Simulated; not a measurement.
# GeN2H (doublet): correlated methods under varied settings at a displaced geometry (v1)

Aim: run GeN2H (doublet) at one geometry under a spread of methods and options, and see what each costs and gives.

Method: the settings change from run to run; program: unnamed code, Gaussian basis.

17 further runs of the same task are left out: 9 that didn't finish, 8 set aside as unsound or not needed.

### Step 1. What is computed

The geometry is a PBE0/def2-TZVP stationary point (not a proven minimum) with its atoms shifted at random (size 0.040 Å). No spin-orbit coupling is included. The filled d shell of Ge may be among the frozen orbitals whatever the setting's name suggests; the logs give the count.

4 atoms, charge 0, spin multiplicity 2.

Atoms are counted from 1 here; the program's logs count them from 0.

Bond lengths: Ge1–N2 2.074 Å, Ge1–H4 1.575 Å, N2–N3 1.143 Å. Angles: N2–Ge1–H4 82.8°, Ge1–N2–N3 174.9°.

Geometry (Å):

| atom | x (Å) | y (Å) | z (Å) |
| --- | --- | --- | --- |
| Ge1 | -0.0058 | -0.0349 | 0.7294 |
| N2 | -0.0067 | 0.0556 | -1.3425 |
| N3 | 0.0413 | 0.0152 | -2.4834 |
| H4 | -0.0615 | 1.5340 | 0.6014 |

### Step 2. CCSD on ROHF/cc-pVDZ

File in.yaml:

```yaml
crystal:
  periodic: [false, false, false]
  atoms:
    - {symbol: Ge, position_ang: [-0.005827, -0.034941, 0.729389]}
    - {symbol: N, position_ang: [-0.006660, 0.055589, -1.342545]}
    - {symbol: N, position_ang: [0.041304, 0.015228, -2.483407]}
    - {symbol: H, position_ang: [-0.061473, 1.534026, 0.601392]}
basis:
  gaussian: {orbitals: cc-pVDZ}
magnetization: {spin_polarized: false, initial_magnetization: 1}
correlation: {method: ccsd, electrons: outside_noble_gas}
```

The run is started by

```console
$ dft run in.yaml --threads 1 --pin off --events-out ev --progress --plain --max-ram 2393MiB
```

Standard output, shortened:

```text
Functional definition: HF
  name "HF"
  cite "Fock, Z. Phys. 61, 126 (1930) doi:10.1007/BF01340294"
  parent pbe
[...]
647 factors; integrals over basis functions are off by at most 1.1e-3 eV
[...]
mean field -59451.13965077 eV, -2184.7890847358 hartree, gradient 5.5e-6 eV, S^2 0.750000; 1 other end points of the search recorded, 0 dependent functions left out
[...]
determinant -59451.13965077 eV, -2184.7890847358 hartree, with singles and doubles -59462.46498237 eV, -2185.2052829959 hartree
determinant -59447.77906964 eV, -2184.6655856575 hartree, with singles and doubles -59459.11811302 eV, -2185.0822878156 hartree
16 core orbitals not correlated: weight in the atoms' cores, before any rotation towards them, 0.998 or more for the frozen orbitals, at most 0.001 for the correlated occupied ones
reference -59451.13965077 eV, -2184.7890847358 hartree; 8, 7 occupied and 36, 37 virtual orbitals, 647 factors
second order -10.88248436 eV of doubles, -0.05359637 eV of singles
cycle   1  -11.32393770 eV  change    1.4e-3 eV  update   2.0e-3
[...]
cycle   8  -11.32429066 eV  change    5.9e-6 eV  update   8.1e-6
Total energy: -59462.46394143 eV, -2185.2052447418 hartree
```

Wall time 5.5 s (1 thread of Arm Neoverse V1, shared host).

From the report: correlation -11.3243 eV; T1 0.020; largest double amplitude 0.08.

### Step 3. BCCD on ROHF/STO-3G

Changes to in.yaml since step 2:

```diff
@@ -8,4 +8,4 @@
 basis:
-  gaussian: {orbitals: cc-pVDZ}
+  gaussian: {orbitals: STO-3G}
 magnetization: {spin_polarized: false, initial_magnetization: 1}
-correlation: {method: ccsd, electrons: outside_noble_gas}
+correlation: {method: bccd, electrons: outside_noble_gas, diis_vectors: 12}
```

The command is unchanged.

Standard output, shortened:

```text
Functional definition: HF
  name "HF"
  cite "Fock, Z. Phys. 61, 126 (1930) doi:10.1007/BF01340294"
  parent pbe
[...]
326 factors; integrals over basis functions are off by at most 3.1e-5 eV
[...]
mean field -58769.24201934 eV, -2159.7298089876 hartree, gradient 1.6e-6 eV, S^2 0.750000; 1 other end points of the search recorded, 0 dependent functions left out
[...]
determinant -58769.24201934 eV, -2159.7298089876 hartree, with singles and doubles -58774.72331231 eV, -2159.9312427890 hartree
determinant -58767.45697521 eV, -2159.6642098261 hartree, with singles and doubles -58771.97127760 eV, -2159.8301073789 hartree
16 core orbitals not correlated, not the lowest: weight in the atoms' cores, before any rotation towards them, 0.791 or more for the frozen orbitals, at most 0.202 for the correlated occupied ones
reference -58769.24201934 eV, -2159.7298089876 hartree; 8, 7 occupied and 5, 6 virtual orbitals, 326 factors
second order -5.28366973 eV of doubles, -0.01809274 eV of singles
cycle   1  -5.48024035 eV  change    1.1e-3 eV  update   4.5e-3
[...]
cycle   9  -5.47993778 eV  change   -2.8e-6 eV  update   9.9e-6
Total energy: -58774.72195712 eV, -2159.9311929866 hartree
```

Run time: 0.93 s. Hardware: 1 thread of Arm Neoverse V1, shared host.

From the report: correlation -5.4799 eV; largest double amplitude 0.14.

### Step 4. BCCD(T) on UHF/STO-3G

Changes to in.yaml since step 3:

```diff
@@ -9,3 +9,4 @@
   gaussian: {orbitals: STO-3G}
-magnetization: {spin_polarized: false, initial_magnetization: 1}
-correlation: {method: bccd, electrons: outside_noble_gas, diis_vectors: 12}
+magnetization: {spin_polarized: true, initial_magnetization: 1}
+correlation: {method: bccd_t, electrons: outside_noble_gas}
+output: {forces: true}
```

Same command.

Standard output, shortened:

```text
Functional definition: HF
  name "HF"
  cite "Fock, Z. Phys. 61, 126 (1930) doi:10.1007/BF01340294"
  parent pbe
[...]
326 factors; integrals over basis functions are off by at most 3.1e-5 eV
[...]
mean field -58769.42356330 eV, -2159.7364806052 hartree, gradient 2.7e-6 eV, S^2 1.007798; 3 other end points of the search recorded, 0 dependent functions left out
determinant -58769.42356330 eV, -2159.7364806052 hartree, with singles and doubles -58774.74016970 eV, -2159.9318622866 hartree
determinant -58767.48920255 eV, -2159.6653941589 hartree, with singles and doubles -58772.00161085 eV, -2159.8312221053 hartree
determinant -58766.22462162 eV, -2159.6189216670 hartree, with singles and doubles -58770.84245776 eV, -2159.7886240147 hartree
16 core orbitals not correlated, not the lowest: weight in the atoms' cores, before any rotation towards them, 0.834 or more for the frozen orbitals, at most 0.162 for the correlated occupied ones
reference -58769.42356330 eV, -2159.7364806052 hartree; 8, 7 occupied and 5, 6 virtual orbitals, 326 factors
second order -4.27165372 eV of doubles, -0.00000000 eV of singles
cycle   1  -5.29752887 eV  change    1.9e-2 eV  update   3.2e-2
[...]
cycle  15  -5.29238868 eV  change   -8.9e-7 eV  update   4.9e-7
perturbative correction -0.09373639 eV, -0.0034447488 hartree
[...]
Total energy: -58774.80968837 eV, -2159.9344170508 hartree
Atom 0 at    -0.005827    -0.034941     0.729389 Å, force    -0.048104     1.161068    -0.751956 eV/Å
Atom 1 at    -0.006660     0.055589    -1.342545 Å, force    -0.300759     0.410369     8.465675 eV/Å
Atom 2 at     0.041304     0.015228    -2.483407 Å, force     0.310723    -0.378499    -7.805285 eV/Å
Atom 3 at    -0.061473     1.534026     0.601392 Å, force     0.038140    -1.192938     0.091566 eV/Å
Dipole moment:    -0.002775     0.044329    -0.304299 e Å
```

Wall time 2 s (1 thread of Arm Neoverse V1, shared host).

From the report: ⟨S²⟩ of the determinant 1.008 (pure doublet: 0.75); correlation -5.3861 eV; largest double amplitude 0.14.

### Step 5. BCCD on ROHF/cc-pVDZ

File in.yaml:

```yaml
crystal:
  periodic: [false, false, false]
  atoms:
    - {symbol: Ge, position_ang: [-0.005827, -0.034941, 0.729389]}
    - {symbol: N, position_ang: [-0.006660, 0.055589, -1.342545]}
    - {symbol: N, position_ang: [0.041304, 0.015228, -2.483407]}
    - {symbol: H, position_ang: [-0.061473, 1.534026, 0.601392]}
basis:
  gaussian: {orbitals: cc-pVDZ, fitting: {mean_field: def2-universal-jkfit}}
magnetization: {spin_polarized: false, initial_magnetization: 1}
hamiltonian: {pseudopotentials: {relativity: scalar}}
correlation: {method: bccd, electrons: outside_noble_gas}
```

The command is unchanged.

Standard output, shortened:

```text
Functional definition: HF
  name "HF"
  cite "Fock, Z. Phys. 61, 126 (1930) doi:10.1007/BF01340294"
  parent pbe
[...]
438 factors; integrals over basis functions are off by at most 4.0e-1 eV
[...]
mean field -59918.42104261 eV, -2201.9613591515 hartree, gradient 2.8e-6 eV, S^2 0.750000; 1 other end points of the search recorded, 0 dependent functions left out
[...]
determinant -59918.42104261 eV, -2201.9613591515 hartree, with singles and doubles -59929.74746644 eV, -2202.3775975500 hartree
determinant -59915.03826781 eV, -2201.8370444705 hartree, with singles and doubles -59926.38605769 eV, -2202.2540680566 hartree
16 core orbitals not correlated: weight in the atoms' cores, before any rotation towards them, 0.998 or more for the frozen orbitals, at most 0.001 for the correlated occupied ones
reference -59918.42104261 eV, -2201.9613591515 hartree; 8, 7 occupied and 36, 37 virtual orbitals, 438 factors
second order -10.88412481 eV of doubles, -0.05337540 eV of singles
cycle   1  -11.29061528 eV  change    3.6e-2 eV  update   8.2e-3
[...]
cycle  10  -11.29648937 eV  change    9.0e-6 eV  update   1.1e-5
Total energy: -59929.71753198 eV, -2202.3764974786 hartree
Relativity: scalar
```

Run time: 5.5 s. Hardware: 1 thread of Arm Neoverse V1, shared host.

From the report: correlation -11.2965 eV; largest double amplitude 0.08.

### Step 6. CCSD(T) on ROHF/cc-pVDZ

File in.yaml:

```yaml
crystal:
  periodic: [false, false, false]
  atoms:
    - {symbol: Ge, position_ang: [-0.005827, -0.034941, 0.729389]}
    - {symbol: N, position_ang: [-0.006660, 0.055589, -1.342545]}
    - {symbol: N, position_ang: [0.041304, 0.015228, -2.483407]}
    - {symbol: H, position_ang: [-0.061473, 1.534026, 0.601392]}
basis:
  gaussian: {orbitals: cc-pVDZ, fitting: {mean_field: def2-universal-jkfit}, point_charges: [{charge: 1.00, position_ang: [4.272, 0.908, -0.035]}]}
magnetization: {spin_polarized: false, initial_magnetization: 1}
correlation: {method: ccsd_t, electrons: outside_noble_gas}
```

Same command.

Standard output, shortened:

```text
Functional definition: HF
  name "HF"
  cite "Fock, Z. Phys. 61, 126 (1930) doi:10.1007/BF01340294"
  parent pbe
[...]
438 factors; integrals over basis functions are off by at most 4.0e-1 eV
[...]
mean field -59451.26076466 eV, -2184.7935355894 hartree, gradient 1.6e-6 eV, S^2 0.750000; 1 other end points of the search recorded, 0 dependent functions left out
[...]
determinant -59451.26076466 eV, -2184.7935355894 hartree, with singles and doubles -59462.57325714 eV, -2185.2092620202 hartree
determinant -59448.21311927 eV, -2184.6815366870 hartree, with singles and doubles -59459.69711959 eV, -2185.1035659146 hartree
16 core orbitals not correlated: weight in the atoms' cores, before any rotation towards them, 0.998 or more for the frozen orbitals, at most 0.001 for the correlated occupied ones
reference -59451.26076466 eV, -2184.7935355894 hartree; 8, 7 occupied and 36, 37 virtual orbitals, 438 factors
second order -10.86566532 eV of doubles, -0.05397661 eV of singles
cycle   1  -11.31124886 eV  change    1.2e-3 eV  update   1.8e-3
[...]
cycle   8  -11.31153935 eV  change    5.0e-6 eV  update   7.1e-6
perturbative correction -0.47424485 eV, -0.0174281769 hartree
Total energy: -59463.04654886 eV, -2185.2266551701 hartree
```

It took 5.5 s on 1 thread of Arm Neoverse V1, shared host.

From the report: correlation -11.7858 eV; T1 0.020; largest double amplitude 0.08.

### Step 7. CASCI(3,3)/STO-3G

File in.yaml:

```yaml
crystal:
  periodic: [false, false, false]
  atoms:
    - {symbol: Ge, position_ang: [-0.005827, -0.034941, 0.729389]}
    - {symbol: N, position_ang: [-0.006660, 0.055589, -1.342545]}
    - {symbol: N, position_ang: [0.041304, 0.015228, -2.483407]}
    - {symbol: H, position_ang: [-0.061473, 1.534026, 0.601392]}
basis:
  gaussian: {orbitals: STO-3G}
magnetization: {spin_polarized: false, initial_magnetization: 1}
correlation: {active_space: {window: {electrons: 3, orbitals: 3}, fixed_orbitals: true}}
accuracy: high
scf: {lower_state_search: full}
output: {forces: true}
```

Launched as before.

Standard output, shortened:

```text
Functional definition: HF
  name "HF"
  cite "Fock, Z. Phys. 61, 126 (1930) doi:10.1007/BF01340294"
  parent pbe
[...]
426 factors; integrals over basis functions are off by at most 1.3e-8 eV
[...]
mean field -58769.24220766 eV, -2159.7298159083 hartree, gradient 4.0e-8 eV, S^2 0.750000; 6 other end points of the search recorded, 0 dependent functions left out
reference -58769.24220766 eV, -2159.7298159083 hartree; 24, 23 occupied and 5, 6 virtual orbitals, 426 factors
state -58769.25192749 eV, -2159.7301731056 hartree
[...]
Total energy: -58769.25192749 eV, -2159.7301731056 hartree
Atom 0 at    -0.005827    -0.034941     0.729389 Å, force    -0.070126     1.907861    -0.466375 eV/Å
Atom 1 at    -0.006660     0.055589    -1.342545 Å, force     0.030031     0.166403    -0.101236 eV/Å
Atom 2 at     0.041304     0.015228    -2.483407 Å, force    -0.025237    -0.110226     0.408645 eV/Å
Atom 3 at    -0.061473     1.534026     0.601392 Å, force     0.065333    -1.964038     0.158967 eV/Å
Dipole moment:    -0.002809     0.051659    -0.326737 e Å
```

It took 1.2 s on 1 thread of Arm Neoverse V1, shared host.

From the report: 9 determinants; active occupations 2.00, 1.00, 0.00.

### Step 8. BCCD on ROHF/cc-pVDZ

Changes to in.yaml since step 7:

```diff
@@ -8,7 +8,4 @@
 basis:
-  gaussian: {orbitals: STO-3G}
+  gaussian: {orbitals: cc-pVDZ}
 magnetization: {spin_polarized: false, initial_magnetization: 1}
-correlation: {active_space: {window: {electrons: 3, orbitals: 3}, fixed_orbitals: true}}
-accuracy: high
-scf: {lower_state_search: full}
-output: {forces: true}
+correlation: {method: bccd, electrons: outside_noble_gas}
```

Same command.

Standard output, shortened:

```text
Functional definition: HF
  name "HF"
  cite "Fock, Z. Phys. 61, 126 (1930) doi:10.1007/BF01340294"
  parent pbe
[...]
647 factors; integrals over basis functions are off by at most 1.1e-3 eV
[...]
mean field -59451.13965077 eV, -2184.7890847358 hartree, gradient 5.5e-6 eV, S^2 0.750000; 1 other end points of the search recorded, 0 dependent functions left out
[...]
determinant -59451.13965077 eV, -2184.7890847358 hartree, with singles and doubles -59462.46498237 eV, -2185.2052829959 hartree
determinant -59447.77906964 eV, -2184.6655856575 hartree, with singles and doubles -59459.11811302 eV, -2185.0822878156 hartree
16 core orbitals not correlated: weight in the atoms' cores, before any rotation towards them, 0.998 or more for the frozen orbitals, at most 0.001 for the correlated occupied ones
reference -59451.13965077 eV, -2184.7890847358 hartree; 8, 7 occupied and 36, 37 virtual orbitals, 647 factors
second order -10.88248436 eV of doubles, -0.05359637 eV of singles
cycle   1  -11.28973278 eV  change    3.6e-2 eV  update   8.3e-3
[...]
cycle  10  -11.29549600 eV  change    8.9e-6 eV  update   1.2e-5
Total energy: -59462.43514676 eV, -2185.2041865574 hartree
```

Run time: 6.5 s. Hardware: 1 thread of Arm Neoverse V1, shared host.

From the report: correlation -11.2955 eV; largest double amplitude 0.08.

### Step 9. NEVPT2(3,3)/STO-3G

Changes to in.yaml since step 8:

```diff
@@ -8,4 +8,5 @@
 basis:
-  gaussian: {orbitals: cc-pVDZ}
+  gaussian: {orbitals: STO-3G}
 magnetization: {spin_polarized: false, initial_magnetization: 1}
-correlation: {method: bccd, electrons: outside_noble_gas}
+hamiltonian: {pseudopotentials: {relativity: none}}
+correlation: {method: sc_nevpt2, electrons: all, active_space: {window: {electrons: 3, orbitals: 3}}}
```

The command is unchanged.

Standard output:

```text
Functional definition: HF
  name "HF"
  cite "Fock, Z. Phys. 61, 126 (1930) doi:10.1007/BF01340294"
  parent pbe
  exchange = exact_x
  correlation = 0
326 factors; integrals over basis functions are off by at most 3.1e-5 eV
mean field evaluation 1: about -58768.4951 eV, gradient 1.3e1 eV
mean field evaluation 2: about -58768.5171 eV, gradient 1.3e1 eV
mean field evaluation 4: about -58769.1662 eV, gradient 2.1e0 eV
mean field evaluation 8: about -58769.2427 eV, gradient 6.1e-2 eV
mean field -58769.24201934 eV, -2159.7298089876 hartree, gradient 1.6e-6 eV, S^2 0.750000; 0 other end points of the search recorded, 0 dependent functions left out
reference -58769.24201934 eV, -2159.7298089876 hartree; 24, 23 occupied and 5, 6 virtual orbitals, 326 factors
state -58770.34009294 eV, -2159.7701624481 hartree
state -58770.34009294 eV, -2159.7701624481 hartree; corrected -58774.34183537 eV, -2159.9172237699 hartree
Total energy: -58774.34183537 eV, -2159.9172237699 hartree
```

Run time: 0.72 s. Hardware: 1 thread of Arm Neoverse V1, shared host.

From the report: 9 determinants; active occupations 1.91, 1.00, 0.09.

### Step 10. CCSD/6-31G

File in.yaml:

```yaml
crystal:
  periodic: [false, false, false]
  atoms:
    - {symbol: Ge, position_ang: [-0.005827, -0.034941, 0.729389]}
    - {symbol: N, position_ang: [-0.006660, 0.055589, -1.342545]}
    - {symbol: N, position_ang: [0.041304, 0.015228, -2.483407]}
    - {symbol: H, position_ang: [-0.061473, 1.534026, 0.601392]}
basis:
  gaussian: {orbitals: 6-31G}
magnetization: {spin_polarized: true, initial_magnetization: 1}
hamiltonian: {xc: {name: PBE}}
correlation: {method: ccsd, electrons: outside_noble_gas}
scf: {lower_state_search: off}
output: {forces: true}
```

The command is unchanged.

Standard output, shortened:

```text
Functional definition: PBE
  name "PBE"
  cite "Perdew, Burke & Ernzerhof, Phys. Rev. Lett. 77, 3865 (1996) doi:10.1103/PhysRevLett.77.3865"
  parent pbe
[...]
551 factors; integrals over basis functions are off by at most 5.2e-4 eV
[...]
mean field -59490.69199349 eV, -2186.2426065213 hartree, gradient 5.6e-6 eV, S^2 0.751926; 0 other end points of the search recorded, 0 dependent functions left out
16 core orbitals not correlated: weight in the atoms' cores, before any rotation towards them, 0.996 or more for the frozen orbitals, at most 0.001 for the correlated occupied ones
reference -59439.84431473 eV, -2184.3739887927 hartree; 8, 7 occupied and 25, 26 virtual orbitals, 551 factors
second order -8.56552545 eV of doubles, -0.60669811 eV of singles
cycle   1  -7.98781970 eV  change     1.1e0 eV  update   1.3e-1
[...]
cycle  15  -8.67492945 eV  change    3.3e-6 eV  update   1.7e-6
[...]
Total energy: -59448.51924418 eV, -2184.6927865701 hartree
Atom 0 at    -0.005827    -0.034941     0.729389 Å, force     0.008315    -0.823177     0.915757 eV/Å
Atom 1 at    -0.006660     0.055589    -1.342545 Å, force     0.105135     0.057257    -1.853394 eV/Å
Atom 2 at     0.041304     0.015228    -2.483407 Å, force    -0.083084     0.003635     1.008175 eV/Å
Atom 3 at    -0.061473     1.534026     0.601392 Å, force    -0.030366     0.762285    -0.070539 eV/Å
Dipole moment:     0.000937     0.059773    -0.289062 e Å
Checks for a lower state left out: starts, cluster_reference, orbital_swaps, neighbouring_geometries, increment
```

It took 6.5 s on 1 thread of Arm Neoverse V1, shared host.

From the report: ⟨S²⟩ of the determinant 0.752 (pure doublet: 0.75); correlation -8.6749 eV; T1 0.039; largest double amplitude 0.11. The orbitals are Kohn-Sham ones, so correlation energy and T1 don't compare with those on Hartree-Fock orbitals.

### Step 11. All runs side by side

| level | correlated | functions | energy (eV) | time |
| --- | --- | --- | --- | --- |
| CCSD on ROHF/cc-pVDZ | outside noble gas | 60 | -59462.4639 | 5.5 s |
| BCCD on ROHF/STO-3G | outside noble gas | 29 | -58774.7220 | 0.93 s |
| BCCD(T) on UHF/STO-3G | outside noble gas | 29 | -58774.8097 | 2 s |
| BCCD on ROHF/cc-pVDZ (relativity set) | outside noble gas | 60 | -59929.7175 | 5.5 s |
| CCSD(T) on ROHF/cc-pVDZ (beside a point charge) | outside noble gas | 60 | -59463.0465 | 5.5 s |
| CASCI(3,3)/STO-3G |  | 29 | -58769.2519 | 1.2 s |
| BCCD on ROHF/cc-pVDZ | outside noble gas | 60 | -59462.4351 | 6.5 s |
| NEVPT2(3,3)/STO-3G | all | 29 | -58774.3418 | 0.72 s |
| CCSD/6-31G (on PBE orbitals) | outside noble gas | 49 | -59448.5192 | 6.5 s |

### Step 12. Summary of results

```
quantity                        value
    runs                            9
quickest   NEVPT2(3,3)/STO-3G, 0.72 s
 slowest  BCCD on ROHF/cc-pVDZ, 6.5 s
```

What this shows: Total energies in different bases, with other cores or another treatment of relativity can't be set against each other. BCCD on ROHF/cc-pVDZ took 9 times as long as NEVPT2(3,3)/STO-3G; the jobs differ in more than the method.
